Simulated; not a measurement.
# C5H15ClHfN2O: single points with varied inputs

How do the results and run time of C5H15ClHfN2O respond when the settings are drawn wide?

Computed with an electronic-structure code, Gaussian basis. Level: the settings change from run to run.

### Step 1. The geometry

The structure was relaxed beforehand with PBE0-D4 in a triple-zeta def2 set. Hf takes a core potential in def2 sets; no spin-orbit term is included.

SMILES `C[O][Hf]([Cl])([N](C)C)[N](C)C`, 25 atoms, charge 0, spin multiplicity 1.

Atoms are counted from 1 here; the program's logs count them from 0.

Bond lengths: C1–O2 1.389 Å, C1–H11 1.096 Å, C1–H12 1.095 Å, C1–H13 1.095 Å, O2–Hf3 1.917 Å, Hf3–Cl4 2.399 Å, Hf3–N5 2.030 Å, Hf3–N8 2.019 Å, N5–C6 1.444 Å, N5–C7 1.439 Å, C6–H14 1.098 Å, C6–H15 1.100 Å, C6–H16 1.099 Å, C7–H17 1.092 Å, C7–H18 1.100 Å, C7–H19 1.100 Å, N8–C9 1.439 Å, N8–C10 1.445 Å and more. Angles: O2–C1–H11 111.1°, O2–C1–H12 110.3°, O2–C1–H13 110.6°, H11–C1–H12 108.2°, H11–C1–H13 108.4°, H12–C1–H13 108.1°, C1–O2–Hf3 164.3°, O2–Hf3–Cl4 111.9°, O2–Hf3–N5 110.6°, O2–Hf3–N8 108.6°, Cl4–Hf3–N5 107.8°, Cl4–Hf3–N8 111.2°, N5–Hf3–N8 106.6°, Hf3–N5–C6 115.6°, Hf3–N5–C7 131.8°, C6–N5–C7 112.6°, N5–C6–H14 111.2°, N5–C6–H15 112.0° and more.

### Step 2. revPBE0/x2c-TZVPPall

Options: the search for lower states set to light.

in.yaml reads:

```yaml
crystal:
  periodic: [false, false, false]
  atoms:
    - {symbol: C, position_ang: [0.552404, -3.385918, -0.580014]}
    - {symbol: O, position_ang: [0.593888, -2.005504, -0.728770]}
    - {symbol: Hf, position_ang: [0.132782, -0.150793, -0.883199]}
    - {symbol: Cl, position_ang: [-0.117319, 0.522627, -3.172345]}
    - {symbol: N, position_ang: [-1.617308, 0.231892, 0.070665]}
    - {symbol: C, position_ang: [-2.764118, -0.502865, -0.410285]}
    - {symbol: C, position_ang: [-1.938600, 1.101856, 1.170333]}
    - {symbol: N, position_ang: [1.548150, 0.945904, 0.049730]}
    - {symbol: C, position_ang: [2.723581, 0.565671, 0.788123]}
    - {symbol: C, position_ang: [1.396587, 2.377568, -0.078825]}
    - {symbol: H, position_ang: [-0.337109, -3.696618, -0.020572]}
    - {symbol: H, position_ang: [1.437093, -3.735979, -0.037677]}
    - {symbol: H, position_ang: [0.535103, -3.877959, -1.558202]}
    - {symbol: H, position_ang: [-2.492537, -1.158617, -1.248365]}
    - {symbol: H, position_ang: [-3.202653, -1.140040, 0.371591]}
    - {symbol: H, position_ang: [-3.553358, 0.167589, -0.779341]}
    - {symbol: H, position_ang: [-1.049283, 1.635093, 1.512745]}
    - {symbol: H, position_ang: [-2.341637, 0.541457, 2.027182]}
    - {symbol: H, position_ang: [-2.694370, 1.849928, 0.888149]}
    - {symbol: H, position_ang: [3.640087, 0.943419, 0.312494]}
    - {symbol: H, position_ang: [2.701142, 0.961736, 1.813679]}
    - {symbol: H, position_ang: [2.801671, -0.521742, 0.850475]}
    - {symbol: H, position_ang: [0.501674, 2.629746, -0.663523]}
    - {symbol: H, position_ang: [1.291843, 2.866741, 0.900411]}
    - {symbol: H, position_ang: [2.252307, 2.834817, -0.594469]}
basis:
  gaussian: {orbitals: x2c-TZVPPall}
hamiltonian: {xc: {name: revPBE0}}
scf: {lower_state_search: light}
```

Run with:

```bash
$ dft run in.yaml --threads 4 --pin off --events-out ev --progress --plain --max-ram 66560MiB --backend cuda --devices 0, --max-vram 37GiB
```

Log:

```text
Functional definition: revPBE0
  name "revPBE0"
  cite "Zhang & Yang, Phys. Rev. Lett. 80, 890 (1998) doi:10.1103/PhysRevLett.80.890"
  cite "Adamo & Barone, J. Chem. Phys. 110, 6158 (1999) doi:10.1063/1.478522"
  cite "Perdew, Burke & Ernzerhof, Phys. Rev. Lett. 77, 3865 (1996) doi:10.1103/PhysRevLett.77.3865"
  parameter a = 0.25
  parameter kappa = 1.245
  parameter beta = 0.06672455060314922
  exchange = (1 - a)*pbe_x(kappa = kappa, mu = beta*pi^2/3) + a*exact_x
  correlation = pbe_c(beta = beta)
3519 factors; their error is unknown
mean field evaluation 1: about -433362.0866 eV, gradient 1.1e2 eV
mean field evaluation 2: about -433284.7423 eV, gradient 2.3e2 eV
mean field evaluation 4: about -433385.0718 eV, gradient 1.4e1 eV
mean field evaluation 8: about -433385.2972 eV, gradient 1.8e-1 eV
mean field evaluation 16: about -433385.7616 eV, gradient 7.5e-4 eV
mean field -433385.76156377 eV, -15926.6329780486 hartree, gradient 7.6e-5 eV, S^2 0.000000; 0 other end points of the search recorded, 0 dependent functions left out
reference -433385.76164091 eV, -15926.6329808832 hartree; 78, 78 occupied and 519, 519 virtual orbitals, 3519 factors
Total energy: -433385.76164091 eV, -15926.6329808832 hartree
Relativity: scalar
```

Run time: 16 s. Hardware: 1 × H100 (card shared with other runs) with 4 threads, shared host.

### Step 3. PBE/def2-SVP

This run has atoms shaken by 0.08 Å, the search for lower states set to full.

in.yaml reads:

```yaml
crystal:
  periodic: [false, false, false]
  atoms:
    - {symbol: C, position_ang: [0.526014, -3.435294, -0.554814]}
    - {symbol: O, position_ang: [0.542621, -1.989284, -0.552697]}
    - {symbol: Hf, position_ang: [0.119210, -0.157329, -0.979668]}
    - {symbol: Cl, position_ang: [-0.174755, 0.430192, -3.188976]}
    - {symbol: N, position_ang: [-1.711360, 0.286930, 0.067526]}
    - {symbol: C, position_ang: [-2.743534, -0.522017, -0.455516]}
    - {symbol: C, position_ang: [-1.893351, 1.137258, 1.187867]}
    - {symbol: N, position_ang: [1.490140, 1.028601, 0.079878]}
    - {symbol: C, position_ang: [2.696741, 0.507700, 0.891853]}
    - {symbol: C, position_ang: [1.399846, 2.417014, -0.053716]}
    - {symbol: H, position_ang: [-0.284514, -3.755340, -0.008867]}
    - {symbol: H, position_ang: [1.535351, -3.736623, -0.132213]}
    - {symbol: H, position_ang: [0.652927, -3.765560, -1.619532]}
    - {symbol: H, position_ang: [-2.534189, -1.097402, -1.239597]}
    - {symbol: H, position_ang: [-3.148672, -1.114896, 0.315318]}
    - {symbol: H, position_ang: [-3.571421, 0.170781, -0.860272]}
    - {symbol: H, position_ang: [-1.158507, 1.627856, 1.538564]}
    - {symbol: H, position_ang: [-2.340382, 0.558104, 2.008677]}
    - {symbol: H, position_ang: [-2.687274, 1.801947, 0.940636]}
    - {symbol: H, position_ang: [3.601330, 1.006077, 0.352096]}
    - {symbol: H, position_ang: [2.742771, 0.919602, 1.687199]}
    - {symbol: H, position_ang: [2.618080, -0.540640, 0.884292]}
    - {symbol: H, position_ang: [0.450392, 2.702070, -0.776160]}
    - {symbol: H, position_ang: [1.214115, 2.852483, 0.859310]}
    - {symbol: H, position_ang: [2.286842, 2.910334, -0.515930]}
basis:
  gaussian: {orbitals: def2-SVP}
hamiltonian: {xc: {name: PBE}}
scf: {lower_state_search: full}
```

Run with:

```bash
$ dft run in.yaml --threads 4 --pin off --events-out ev --progress --plain --max-ram 66560MiB --backend cpu
```

Log (excerpt; [...] marks lines left out):

```text
Functional definition: PBE
  name "PBE"
  cite "Perdew, Burke & Ernzerhof, Phys. Rev. Lett. 77, 3865 (1996) doi:10.1103/PhysRevLett.77.3865"
  parent pbe
[...]
2656 factors; their error is unknown
[...]
mean field -24258.27937908 eV, -891.4753243287 hartree, gradient 4.8e-5 eV, S^2 0.000000; 3 other end points of the search recorded, 0 dependent functions left out
reference -24258.27945815 eV, -891.4753272347 hartree; 48, 48 occupied and 189, 189 virtual orbitals, 2656 factors
Total energy: -24258.27945815 eV, -891.4753272347 hartree
```

It took 20 s on 4 threads, shared host.

### Step 4. wB97X-V/x2c-TZVPPall

Set apart from the defaults: the search for lower states set to light.

in.yaml reads:

```yaml
crystal:
  periodic: [false, false, false]
  atoms:
    - {symbol: C, position_ang: [0.552404, -3.385918, -0.580014]}
    - {symbol: O, position_ang: [0.593888, -2.005504, -0.728770]}
    - {symbol: Hf, position_ang: [0.132782, -0.150793, -0.883199]}
    - {symbol: Cl, position_ang: [-0.117319, 0.522627, -3.172345]}
    - {symbol: N, position_ang: [-1.617308, 0.231892, 0.070665]}
    - {symbol: C, position_ang: [-2.764118, -0.502865, -0.410285]}
    - {symbol: C, position_ang: [-1.938600, 1.101856, 1.170333]}
    - {symbol: N, position_ang: [1.548150, 0.945904, 0.049730]}
    - {symbol: C, position_ang: [2.723581, 0.565671, 0.788123]}
    - {symbol: C, position_ang: [1.396587, 2.377568, -0.078825]}
    - {symbol: H, position_ang: [-0.337109, -3.696618, -0.020572]}
    - {symbol: H, position_ang: [1.437093, -3.735979, -0.037677]}
    - {symbol: H, position_ang: [0.535103, -3.877959, -1.558202]}
    - {symbol: H, position_ang: [-2.492537, -1.158617, -1.248365]}
    - {symbol: H, position_ang: [-3.202653, -1.140040, 0.371591]}
    - {symbol: H, position_ang: [-3.553358, 0.167589, -0.779341]}
    - {symbol: H, position_ang: [-1.049283, 1.635093, 1.512745]}
    - {symbol: H, position_ang: [-2.341637, 0.541457, 2.027182]}
    - {symbol: H, position_ang: [-2.694370, 1.849928, 0.888149]}
    - {symbol: H, position_ang: [3.640087, 0.943419, 0.312494]}
    - {symbol: H, position_ang: [2.701142, 0.961736, 1.813679]}
    - {symbol: H, position_ang: [2.801671, -0.521742, 0.850475]}
    - {symbol: H, position_ang: [0.501674, 2.629746, -0.663523]}
    - {symbol: H, position_ang: [1.291843, 2.866741, 0.900411]}
    - {symbol: H, position_ang: [2.252307, 2.834817, -0.594469]}
basis:
  gaussian: {orbitals: x2c-TZVPPall}
hamiltonian: {xc: {name: wB97X-V}}
scf: {lower_state_search: light}
output: {forces: true}
```

Run with:

```bash
$ dft run in.yaml --threads 4 --pin off --events-out ev --progress --plain --max-ram 66560MiB --backend cuda --devices 0, --max-vram 37GiB
```

Log (excerpt; [...] marks lines left out):

```text
Functional definition: wB97X-V
  name "wB97X-V"
  cite "Mardirossian & Head-Gordon, Phys. Chem. Chem. Phys. 16, 9904 (2014) doi:10.1039/C3CP54374A"
  cite "Becke, J. Chem. Phys. 107, 8554 (1997) doi:10.1063/1.475007"
  cite "Vydrov & Van Voorhis, J. Chem. Phys. 133, 244103 (2010) doi:10.1063/1.3521275"
[...]
      + integral(e_c_pw_opposite_spin*poly(b97_u_opposite, cos0, cos1)) + vv10(b, c)
3444 factors; their error is unknown
744 factors; integrals over basis functions are off by at most 6.8e-6 eV
[...]
mean field -433383.56369538 eV, -15926.5522078749 hartree, gradient 8.3e-5 eV, S^2 0.000000; 0 other end points of the search recorded, 0 dependent functions left out
[...]
reference -433383.56369159 eV, -15926.5522077357 hartree; 78, 78 occupied and 519, 519 virtual orbitals, 3444 factors
Total energy: -433383.56369159 eV, -15926.5522077357 hartree
Relativity: scalar
[...]
Atom 15 at    -3.553358     0.167589    -0.779341 Å, force     0.000242     0.011774    -0.000965 eV/Å
Atom 16 at    -1.049283     1.635093     1.512745 Å, force     0.031123     0.017151     0.010641 eV/Å
Atom 17 at    -2.341637     0.541457     2.027182 Å, force     0.000593    -0.012224     0.000539 eV/Å
Atom 18 at    -2.694370     1.849928     0.888149 Å, force    -0.002790     0.002371    -0.013272 eV/Å
Atom 19 at     3.640087     0.943419     0.312494 Å, force    -0.002497     0.004654    -0.012001 eV/Å
Atom 20 at     2.701142     0.961736     1.813679 Å, force    -0.010697     0.004535     0.005698 eV/Å
Atom 21 at     2.801671    -0.521742     0.850475 Å, force    -0.000547    -0.033147     0.000409 eV/Å
Atom 22 at     0.501674     2.629746    -0.663523 Å, force    -0.033048     0.005484    -0.016126 eV/Å
Atom 23 at     1.291843     2.866741     0.900411 Å, force     0.000008    -0.003029     0.013158 eV/Å
Atom 24 at     2.252307     2.834817    -0.594469 Å, force     0.011614    -0.008126    -0.003855 eV/Å
Dipole moment:     0.025291    -0.199784     0.623411 e Å
```

Wall time 27 s (1 × H100 (card shared with other runs) with 4 threads, shared host); peak host memory 1.8 GiB.

Largest force 0.724 eV/Å, dipole 3.15 D.

### Step 5. B3LYP/def2-TZVPD

Options: charge +1, multiplicity 2, D3(BJ) with three-body dispersion, the search for lower states set to light.

Edit in.yaml of step 4 so:

```diff
@@ -29,5 +29,6 @@
 basis:
-  gaussian: {orbitals: x2c-TZVPPall}
-hamiltonian: {xc: {name: wB97X-V}}
+  gaussian: {orbitals: def2-TZVPD}
+total_charge: 1
+magnetization: {spin_polarized: true, initial_magnetization: 1}
+hamiltonian: {xc: {name: B3LYP}, dispersion: d3bjatm}
 scf: {lower_state_search: light}
-output: {forces: true}
```

Same command.

Log (excerpt; [...] marks lines left out):

```text
Functional definition: B3LYP
  name "B3LYP"
  cite "Stephens, Devlin, Chabalowski & Frisch, J. Phys. Chem. 98, 11623 (1994) doi:10.1021/j100096a001"
  cite "Becke, Phys. Rev. A 38, 3098 (1988) doi:10.1103/PhysRevA.38.3098"
  cite "Lee, Yang & Parr, Phys. Rev. B 37, 785 (1988) doi:10.1103/PhysRevB.37.785"
  cite "Vosko, Wilk & Nusair, Can. J. Phys. 58, 1200 (1980) doi:10.1139/p80-159"
[...]
2889 factors; their error is unknown
[...]
mean field -24289.65137601 eV, -892.6282239512 hartree, gradient 3.9e-5 eV, S^2 0.764501; 3 other end points of the search recorded, 0 dependent functions left out
reference -24289.65184232 eV, -892.6282410880 hartree; 48, 47 occupied and 475, 476 virtual orbitals, 2889 factors
Total energy: -24290.80324795 eV, -892.6705544642 hartree
```

It took 23 s on 1 × H100 (card shared with other runs) with 4 threads, shared host.

⟨S²⟩ 0.765.

### Step 6. HSE06/def2-TZVPP

Options: charge +1, multiplicity 2, coordinates scaled by 1.25, a point charge of 1.00 e beside it, high accuracy.

in.yaml reads:

```yaml
crystal:
  periodic: [false, false, false]
  atoms:
    - {symbol: C, position_ang: [0.690505, -4.232398, -0.725017]}
    - {symbol: O, position_ang: [0.742360, -2.506880, -0.910962]}
    - {symbol: Hf, position_ang: [0.165978, -0.188492, -1.103999]}
    - {symbol: Cl, position_ang: [-0.146649, 0.653284, -3.965431]}
    - {symbol: N, position_ang: [-2.021635, 0.289865, 0.088332]}
    - {symbol: C, position_ang: [-3.455147, -0.628582, -0.512857]}
    - {symbol: C, position_ang: [-2.423250, 1.377321, 1.462916]}
    - {symbol: N, position_ang: [1.935188, 1.182379, 0.062163]}
    - {symbol: C, position_ang: [3.404476, 0.707089, 0.985153]}
    - {symbol: C, position_ang: [1.745734, 2.971961, -0.098531]}
    - {symbol: H, position_ang: [-0.421386, -4.620772, -0.025715]}
    - {symbol: H, position_ang: [1.796366, -4.669973, -0.047097]}
    - {symbol: H, position_ang: [0.668879, -4.847449, -1.947753]}
    - {symbol: H, position_ang: [-3.115671, -1.448271, -1.560456]}
    - {symbol: H, position_ang: [-4.003316, -1.425050, 0.464489]}
    - {symbol: H, position_ang: [-4.441697, 0.209487, -0.974177]}
    - {symbol: H, position_ang: [-1.311604, 2.043867, 1.890931]}
    - {symbol: H, position_ang: [-2.927047, 0.676821, 2.533978]}
    - {symbol: H, position_ang: [-3.367962, 2.312410, 1.110186]}
    - {symbol: H, position_ang: [4.550108, 1.179274, 0.390617]}
    - {symbol: H, position_ang: [3.376428, 1.202170, 2.267099]}
    - {symbol: H, position_ang: [3.502089, -0.652178, 1.063094]}
    - {symbol: H, position_ang: [0.627092, 3.287183, -0.829404]}
    - {symbol: H, position_ang: [1.614804, 3.583427, 1.125514]}
    - {symbol: H, position_ang: [2.815384, 3.543521, -0.743086]}
basis:
  gaussian: {orbitals: def2-TZVPP, point_charges: [{charge: 1.00, position_ang: [8.410, -0.461, 0.520]}]}
total_charge: 1
magnetization: {spin_polarized: true, initial_magnetization: 1}
hamiltonian: {xc: {name: HSE06}}
accuracy: high
output: {forces: true}
```

The command is unchanged.

Log:

```text
Functional definition: HSE06
  name "HSE06"
  cite "Heyd, Scuseria & Ernzerhof, J. Chem. Phys. 118, 8207 (2003) doi:10.1063/1.1564060"
  cite "Krukau, Vydrov, Izmaylov & Scuseria, J. Chem. Phys. 125, 224106 (2006) doi:10.1063/1.2404663"
  cite "Heyd & Scuseria, J. Chem. Phys. 120, 7274 (2004) doi:10.1063/1.1668634"
  cite "Ernzerhof & Perdew, J. Chem. Phys. 109, 3313 (1998) doi:10.1063/1.476928"
  cite "Perdew, Burke & Ernzerhof, Phys. Rev. Lett. 77, 3865 (1996) doi:10.1103/PhysRevLett.77.3865"
  parent pbe
  parameter a = 0.25
  parameter omega = 0.11/bohr
  # The whole range is PBE's own exchange, as in plane waves. The composition of these papers is wPBEh.
  exchange = pbe_x - a*pbe_x_sr(omega) + a*exact_x_sr(omega)
  correlation = pbe_c
10202 factors; integrals over basis functions are off by at most 1.1e-5 eV
237 factors; integrals over basis functions are off by at most 3.7e-8 eV
mean field evaluation 1: about -24204.2657 eV, gradient 8.6e1 eV
mean field evaluation 2: about -23506.2336 eV, gradient 3.2e2 eV
mean field evaluation 4: about -24130.3816 eV, gradient 1.6e2 eV
mean field evaluation 8: about -24235.1580 eV, gradient 4.5e1 eV
mean field evaluation 16: about -24244.5464 eV, gradient 3.7e-1 eV
mean field evaluation 32: about -24244.5285 eV, gradient 5.3e-1 eV
mean field evaluation 64: about -24243.9456 eV, gradient 2.8e0 eV
mean field -24244.54794208 eV, -890.9707033265 hartree, gradient 4.0e-8 eV, S^2 0.839626; 6 other end points of the search recorded, 0 dependent functions left out
the calculation of the forces begins
reference -24244.54794942 eV, -890.9707035963 hartree; 48, 47 occupied and 508, 509 virtual orbitals, 10202 factors
Total energy: -24244.54794942 eV, -890.9707035963 hartree
Atom 0 at     0.690505    -4.232398    -0.725017 Å, force    -0.205296    -1.172940     0.066841 eV/Å
Atom 1 at     0.742360    -2.506880    -0.910962 Å, force    -1.247070     0.748470     0.195125 eV/Å
Atom 2 at     0.165978    -0.188492    -1.103999 Å, force     2.571712    -1.833859     0.132640 eV/Å
Atom 3 at    -0.146649     0.653284    -3.965431 Å, force     0.283086    -0.927925     3.485332 eV/Å
Atom 4 at    -2.021635     0.289865     0.088332 Å, force    -2.803567    -0.003757     0.928796 eV/Å
Atom 5 at    -3.455147    -0.628582    -0.512857 Å, force    -1.311917    -0.788527    -0.599412 eV/Å
Atom 6 at    -2.423250     1.377321     1.462916 Å, force    -0.326646     0.964290     1.216052 eV/Å
Atom 7 at     1.935188     1.182379     0.062163 Å, force    -0.055825     0.786506    -0.041324 eV/Å
Atom 8 at     3.404476     0.707089     0.985153 Å, force     0.573358    -0.143747     0.501292 eV/Å
Atom 9 at     1.745734     2.971961    -0.098531 Å, force     0.157708     1.052221    -0.019985 eV/Å
Atom 10 at    -0.421386    -4.620772    -0.025715 Å, force     3.709325     1.686231    -2.358991 eV/Å
Atom 11 at     1.796366    -4.669973    -0.047097 Å, force    -3.664352     1.933592    -2.283288 eV/Å
Atom 12 at     0.668879    -4.847449    -1.947753 Å, force     0.072908     2.503647     4.015064 eV/Å
Atom 13 at    -3.115671    -1.448271    -1.560456 Å, force    -0.752404     2.884961     3.554888 eV/Å
Atom 14 at    -4.003316    -1.425050     0.464489 Å, force     2.137916     2.866061    -3.039273 eV/Å
Atom 15 at    -4.441697     0.209487    -0.974177 Å, force     3.573342    -2.510902     1.695684 eV/Å
Atom 16 at    -1.311604     2.043867     1.890931 Å, force    -3.581109    -2.485197    -1.769199 eV/Å
Atom 17 at    -2.927047     0.676821     2.533978 Å, force     1.728035     2.003745    -3.877246 eV/Å
Atom 18 at    -3.367962     2.312410     1.110186 Å, force     3.178026    -3.357624     0.797589 eV/Å
Atom 19 at     4.550108     1.179274     0.390617 Å, force    -3.990414    -1.398729     1.739485 eV/Å
Atom 20 at     3.376428     1.202170     2.267099 Å, force    -0.149944    -1.545371    -4.396053 eV/Å
Atom 21 at     3.502089    -0.652178     1.063094 Å, force    -0.639065     4.585530    -0.439574 eV/Å
Atom 22 at     0.627092     3.287183    -0.829404 Å, force     3.670692    -1.363496     2.364151 eV/Å
Atom 23 at     1.614804     3.583427     1.125514 Å, force     0.468184    -2.305243    -4.006137 eV/Å
Atom 24 at     2.815384     3.543521    -0.743086 Å, force    -3.541074    -2.159189     2.144888 eV/Å
Dipole moment:    -1.653488    -0.011785     1.619384 e Å
```

Wall time 72 s (1 × H100 (card shared with other runs) with 4 threads, shared host); peak host memory 2.8 GiB.

Largest force 4.732 eV/Å, ⟨S²⟩ 0.840.

### Step 7. B3LYP/def2-mTZVPP

Options: D3(BJ) dispersion, the search for lower states set to full.

in.yaml reads:

```yaml
crystal:
  periodic: [false, false, false]
  atoms:
    - {symbol: C, position_ang: [0.552404, -3.385918, -0.580014]}
    - {symbol: O, position_ang: [0.593888, -2.005504, -0.728770]}
    - {symbol: Hf, position_ang: [0.132782, -0.150793, -0.883199]}
    - {symbol: Cl, position_ang: [-0.117319, 0.522627, -3.172345]}
    - {symbol: N, position_ang: [-1.617308, 0.231892, 0.070665]}
    - {symbol: C, position_ang: [-2.764118, -0.502865, -0.410285]}
    - {symbol: C, position_ang: [-1.938600, 1.101856, 1.170333]}
    - {symbol: N, position_ang: [1.548150, 0.945904, 0.049730]}
    - {symbol: C, position_ang: [2.723581, 0.565671, 0.788123]}
    - {symbol: C, position_ang: [1.396587, 2.377568, -0.078825]}
    - {symbol: H, position_ang: [-0.337109, -3.696618, -0.020572]}
    - {symbol: H, position_ang: [1.437093, -3.735979, -0.037677]}
    - {symbol: H, position_ang: [0.535103, -3.877959, -1.558202]}
    - {symbol: H, position_ang: [-2.492537, -1.158617, -1.248365]}
    - {symbol: H, position_ang: [-3.202653, -1.140040, 0.371591]}
    - {symbol: H, position_ang: [-3.553358, 0.167589, -0.779341]}
    - {symbol: H, position_ang: [-1.049283, 1.635093, 1.512745]}
    - {symbol: H, position_ang: [-2.341637, 0.541457, 2.027182]}
    - {symbol: H, position_ang: [-2.694370, 1.849928, 0.888149]}
    - {symbol: H, position_ang: [3.640087, 0.943419, 0.312494]}
    - {symbol: H, position_ang: [2.701142, 0.961736, 1.813679]}
    - {symbol: H, position_ang: [2.801671, -0.521742, 0.850475]}
    - {symbol: H, position_ang: [0.501674, 2.629746, -0.663523]}
    - {symbol: H, position_ang: [1.291843, 2.866741, 0.900411]}
    - {symbol: H, position_ang: [2.252307, 2.834817, -0.594469]}
basis:
  gaussian: {orbitals: def2-mTZVPP}
hamiltonian: {xc: {name: B3LYP}, dispersion: d3bj}
scf: {lower_state_search: full}
```

Run with:

```bash
$ dft run in.yaml --threads 4 --pin off --events-out ev --progress --plain --max-ram 66560MiB --backend cpu
```

Log (excerpt; [...] marks lines left out):

```text
Functional definition: B3LYP
  name "B3LYP"
  cite "Stephens, Devlin, Chabalowski & Frisch, J. Phys. Chem. 98, 11623 (1994) doi:10.1021/j100096a001"
  cite "Becke, Phys. Rev. A 38, 3098 (1988) doi:10.1103/PhysRevA.38.3098"
  cite "Lee, Yang & Parr, Phys. Rev. B 37, 785 (1988) doi:10.1103/PhysRevB.37.785"
  cite "Vosko, Wilk & Nusair, Can. J. Phys. 58, 1200 (1980) doi:10.1139/p80-159"
[...]
2877 factors; their error is unknown
[...]
mean field -24296.38520956 eV, -892.8756877700 hartree, gradient 6.4e-5 eV, S^2 0.000000; 3 other end points of the search recorded, 0 dependent functions left out
reference -24296.38560650 eV, -892.8757023571 hartree; 48, 48 occupied and 257, 257 virtual orbitals, 2877 factors
Total energy: -24297.54076140 eV, -892.9181535169 hartree
```

It took 97 s on 4 threads, shared host; peak memory 1.8 GiB.

[end of part 1 of 2]

Hardware for the timed runs behind this: 4 threads (processor not recorded), plus one NVIDIA H100 GPU for 4 of the runs. Some GPUs were shared, and the program was a development build.
